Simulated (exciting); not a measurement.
# MgCdS2 (P4/mmm) in exciting: reference runs

How does MgCdS2 come out in PBEsol? The cell is run as given.

All numbers are computed with exciting sodium; they aren't measurements. Logs are shortened: lines on timing, memory, paths and dates and some standing lists are left out, and cuts for length are marked.

## 1. The crystal as given

It takes space group P4/mmm (No. 123, tetragonal). The conventional cell has a = 3.808 Å, b = 3.808 Å, c = 5.386 Å, α = 90.00°, β = 90.00°, γ = 90.00°. Cd (site symmetry 4/mmm) is surrounded by 6 S at 2.69 Å. S (site symmetry 4/mmm) is surrounded by 4 Cd at 2.69 Å and 2 Mg at 2.69 Å. S (site symmetry 4/mmm) has 4 Mg at 2.69 Å and 2 Cd at 2.69 Å as nearest neighbours. Mg (site symmetry 4/mmm) is surrounded by 6 S at 2.69 Å.

The cell comes from a database or a generator and needn't be the stable form of this composition.

## 2. Single point, PBEsol

File input.xml:

```xml
<input>
  <title>MgCdS2</title>
  <structure speciespath="./" tshift="false">
    <crystal scale="1">
      <basevect>7.195464811311 0.000000000000 0.000000000000</basevect>
      <basevect>0.000000000000 7.195464811311 0.000000000000</basevect>
      <basevect>0.000000000000 0.000000000000 10.177505548302</basevect>
    </crystal>
    <species speciesfile="Cd.xml" rmt="2.3">
      <atom coord="0.000000000000 0.000000000000 0.000000000000"/>
    </species>
    <species speciesfile="S.xml" rmt="1.9">
      <atom coord="0.500000000000 0.500000000000 0.000000000000"/>
      <atom coord="0.000000000000 0.000000000000 0.500000000000"/>
    </species>
    <species speciesfile="Mg.xml" rmt="2">
      <atom coord="0.500000000000 0.500000000000 0.500000000000"/>
    </species>
  </structure>
  <groundstate do="fromscratch" ngridk="7 7 5" rgkmax="7.5" gmaxvr="14" lmaxapw="10" lmaxmat="10" lmaxvr="8" xctype="GGA_PBE_SOL" stype="Fermi Dirac" swidth="0.00183747" nempty="14" ValenceRelativity="iora*" epsengy="1e-05" epspot="1e-05" maxscl="60" tforce="true" outputlevel="normal"/>
</input>
```

Potentials or basis: all-electron LAPW+lo, shipped species files, valence relativity iora*.

On the command line:

```bash
OMP_NUM_THREADS=1 exciting_smp
```

INFO.OUT:

```text
================================================================================
EXCITING SODIUM started
All units are atomic (Hartree, Bohr, etc.)
================================================================================

********************************************************************************
* Ground-state run starting from atomic densities                              *
********************************************************************************

++++++++++++++++++++++++++++++++++++++++++++++++++++++++++++++++++++++++++++++++
+ Starting initialization                                                      +
++++++++++++++++++++++++++++++++++++++++++++++++++++++++++++++++++++++++++++++++

 Lattice vectors (cartesian) :
      7.1954648113      0.0000000000      0.0000000000
      0.0000000000      7.1954648113      0.0000000000
      0.0000000000      0.0000000000     10.1775055483

 Reciprocal lattice vectors (cartesian) :
      0.8732146528      0.0000000000      0.0000000000
      0.0000000000      0.8732146528      0.0000000000
      0.0000000000      0.0000000000      0.6173600473

 Unit cell volume                           :     526.9374374784
 Brillouin zone volume                      :       0.4707394005

 Species :    1 (Cd)
     parameters loaded from                 :    Cd.xml
     name                                   :    cadmium
     nuclear charge                         :     -48.00000000
     electronic charge                      :      48.00000000
     atomic mass                            :  204912.71750000
     muffin-tin radius                      :       2.30000000
     # of radial points in muffin-tin       :     400

     atomic positions (lattice) :
       1 :   0.00000000  0.00000000  0.00000000

 Species :    2 (S)
     parameters loaded from                 :    S.xml
     name                                   :    sulphur
     nuclear charge                         :     -16.00000000
     electronic charge                      :      16.00000000
     atomic mass                            :   58452.74216000
     muffin-tin radius                      :       1.90000000
     # of radial points in muffin-tin       :     300

     atomic positions (lattice) :
       1 :   0.50000000  0.50000000  0.00000000
       2 :   0.00000000  0.00000000  0.50000000

 Species :    3 (Mg)
     parameters loaded from                 :    Mg.xml
     name                                   :    magnesium
     nuclear charge                         :     -12.00000000
     electronic charge                      :      12.00000000
     atomic mass                            :   44305.30463000
     muffin-tin radius                      :       2.00000000
     # of radial points in muffin-tin       :     300

     atomic positions (lattice) :
       1 :   0.50000000  0.50000000  0.50000000

 Total number of atoms per unit cell        :       4

 Spin treatment                             :    spin-unpolarised

 Number of Bravais lattice symmetries       :      16
 Number of crystal symmetries               :      16

 k-point grid                               :       7    7    5
 Total number of k-points                   :      30
 k-point set is reduced with crystal symmetries

 R^MT_min * |G+k|_max (rgkmax)              :       7.50000000
 Species with R^MT_min                      :       2 (S)
 Maximum |G+k| for APW functions            :       3.94736842
[... 42 lines left out ...]
+ Self-consistent loop started                                                 +
++++++++++++++++++++++++++++++++++++++++++++++++++++++++++++++++++++++++++++++++
 Density and potential initialised from atomic data

++++++++++++++++++++++++++++++++++++++++++++++++++++++++++++++++++++++++++++++++
+ SCF iteration number :    1                                                  +
++++++++++++++++++++++++++++++++++++++++++++++++++++++++++++++++++++++++++++++++
 Total energy                               :     -6585.78361772
 _______________________________________________________________
 Fermi energy                               :         0.18481506
 Kinetic energy                             :      6868.69936007
 Coulomb energy                             :    -13236.25780851
 Exchange energy                            :      -213.33026198
 Correlation energy                         :        -4.89490729

 DOS at Fermi energy (states/Ha/cell)       :         0.00003430

 Electron charges :
     core                                   :        52.00000000
     core leakage                           :         0.00226037
     valence                                :        40.00000000
     interstitial                           :         8.47934509
     charge in muffin-tin spheres :
                  atom     1    Cd          :        45.74515495
                  atom     2     S          :        13.78730964
                  atom     3     S          :        13.80525729
                  atom     4    Mg          :        10.18293304
     total charge in muffin-tins            :        83.52065491
     total charge                           :        92.00000000

 Estimated fundamental gap                  :         0.05245092
        valence-band maximum at    4      0.4286  0.0000  0.0000
     conduction-band minimum at    1      0.0000  0.0000  0.0000

++++++++++++++++++++++++++++++++++++++++++++++++++++++++++++++++++++++++++++++++
+ SCF iteration number :    2                                                  +
++++++++++++++++++++++++++++++++++++++++++++++++++++++++++++++++++++++++++++++++
 Total energy                               :     -6589.60329354
 _______________________________________________________________
 Fermi energy                               :         0.18591062
 Kinetic energy                             :      6865.80616401
 Coulomb energy                             :    -13237.17493520
 Exchange energy                            :      -213.33563964
 Correlation energy                         :        -4.89888271
[... 543 lines left out ...]
 RMS change in effective potential (target) :  0.185020E-06  ( 0.100000E-04)
 Absolute change in total energy   (target) :  0.764842E-05  ( 0.100000E-04)
 Charge distance                   (target) :  0.257806E-07  ( 0.100000E-04)
 Abs. change in max-nonIBS-force   (target) :   0.00000      ( 0.500000E-04)

++++++++++++++++++++++++++++++++++++++++++++++++++++++++++++++++++++++++++++++++
| Convergency criteria checked for the last 2 iterations                       +
| Convergence targets achieved. Performing final SCF iteration                 +
++++++++++++++++++++++++++++++++++++++++++++++++++++++++++++++++++++++++++++++++
 Total energy                               :     -6590.61547861
 _______________________________________________________________
 Fermi energy                               :         0.18634261
 Kinetic energy                             :      6864.24333137
 Coulomb energy                             :    -13236.67383576
 Exchange energy                            :      -213.28353935
 Correlation energy                         :        -4.90143486

 DOS at Fermi energy (states/Ha/cell)       :         0.13490147

 Electron charges :
     core                                   :        52.00000000
     core leakage                           :         0.00223567
     valence                                :        40.00000000
     interstitial                           :         8.73203074
     charge in muffin-tin spheres :
                  atom     1    Cd          :        45.93086513
                  atom     2     S          :        13.55057646
                  atom     3     S          :        13.55769382
                  atom     4    Mg          :        10.22883385
     total charge in muffin-tins            :        83.26796926
     total charge                           :        92.00000000

++++++++++++++++++++++++++++++++++++++++++++++++++++++++++++++++++++++++++++++++
+ Self-consistent loop stopped                                                 +
++++++++++++++++++++++++++++++++++++++++++++++++++++++++++++++++++++++++++++++++
 STATE.OUT is written

--------------------------------------------------------------------------------
- Writing atomic positions and forces                                          -
--------------------------------------------------------------------------------

 Atomic positions (lattice) :
 atom     1  Cd  :     0.00000000    0.00000000    0.00000000
 atom     2   S  :     0.50000000    0.50000000    0.00000000
 atom     3   S  :     0.00000000    0.00000000    0.50000000
 atom     4  Mg  :     0.50000000    0.50000000    0.50000000

 Total atomic forces including IBS (cartesian) :
 atom     1  Cd  :     0.00000000    0.00000000    0.00000000
 atom     2   S  :     0.00000000    0.00000000    0.00000000
 atom     3   S  :     0.00000000    0.00000000    0.00000000
 atom     4  Mg  :     0.00000000    0.00000000    0.00000000

 Atomic force components including IBS (cartesian) :
 atom     1  Cd  :     0.00000000   -0.00000000    0.00000000   HF force
                 :     0.00000000    0.00000000    0.00000000   core correction
                 :     0.00000000   -0.00000000    0.00000000   IBS correction
 atom     2   S  :    -0.00000000    0.00000000    0.00000000   HF force
                 :    -0.00000000    0.00000000    0.00000000   core correction
                 :    -0.00000000   -0.00000000    0.00000000   IBS correction
 atom     3   S  :     0.00000000   -0.00000000    0.00000000   HF force
                 :     0.00000000    0.00000000    0.00000000   core correction
                 :    -0.00000000   -0.00000000    0.00000000   IBS correction
 atom     4  Mg  :     0.00000000    0.00000000    0.00000000   HF force
                 :    -0.00000000   -0.00000000    0.00000000   core correction
                 :    -0.00000000    0.00000000    0.00000000   IBS correction

********************************************************************************
* Groundstate module stopped                                                   *
********************************************************************************

--------------------------------------------------------------------------------
- CAUTION! Warnings have been written in file WARNING.OUT !                    -
--------------------------------------------------------------------------------
================================================================================
| EXCITING SODIUM stopped                                                      =
================================================================================
```

It took 6.4 min on 1 thread of Intel Xeon Platinum 8375C at 2.90GHz (Ice Lake), shared host; peak memory 0.22 GiB.

What came out:

```
Free energy                                       : -179339.7835 eV
Band gap on the k mesh                            : 0.67 eV, indirect (least direct gap 1.26 eV)
All electrons inside the program's atomic spheres : Cd 45.93; S 13.55, 13.56; Mg 10.23 (radii Cd 2.3, S 1.9, Mg 2.0 bohr)
```

Caveat: an odd mesh through Γ misses points on the zone boundary, where band edges often lie. A hybrid or GW would open this gap; PBEsol tends to underestimate it.
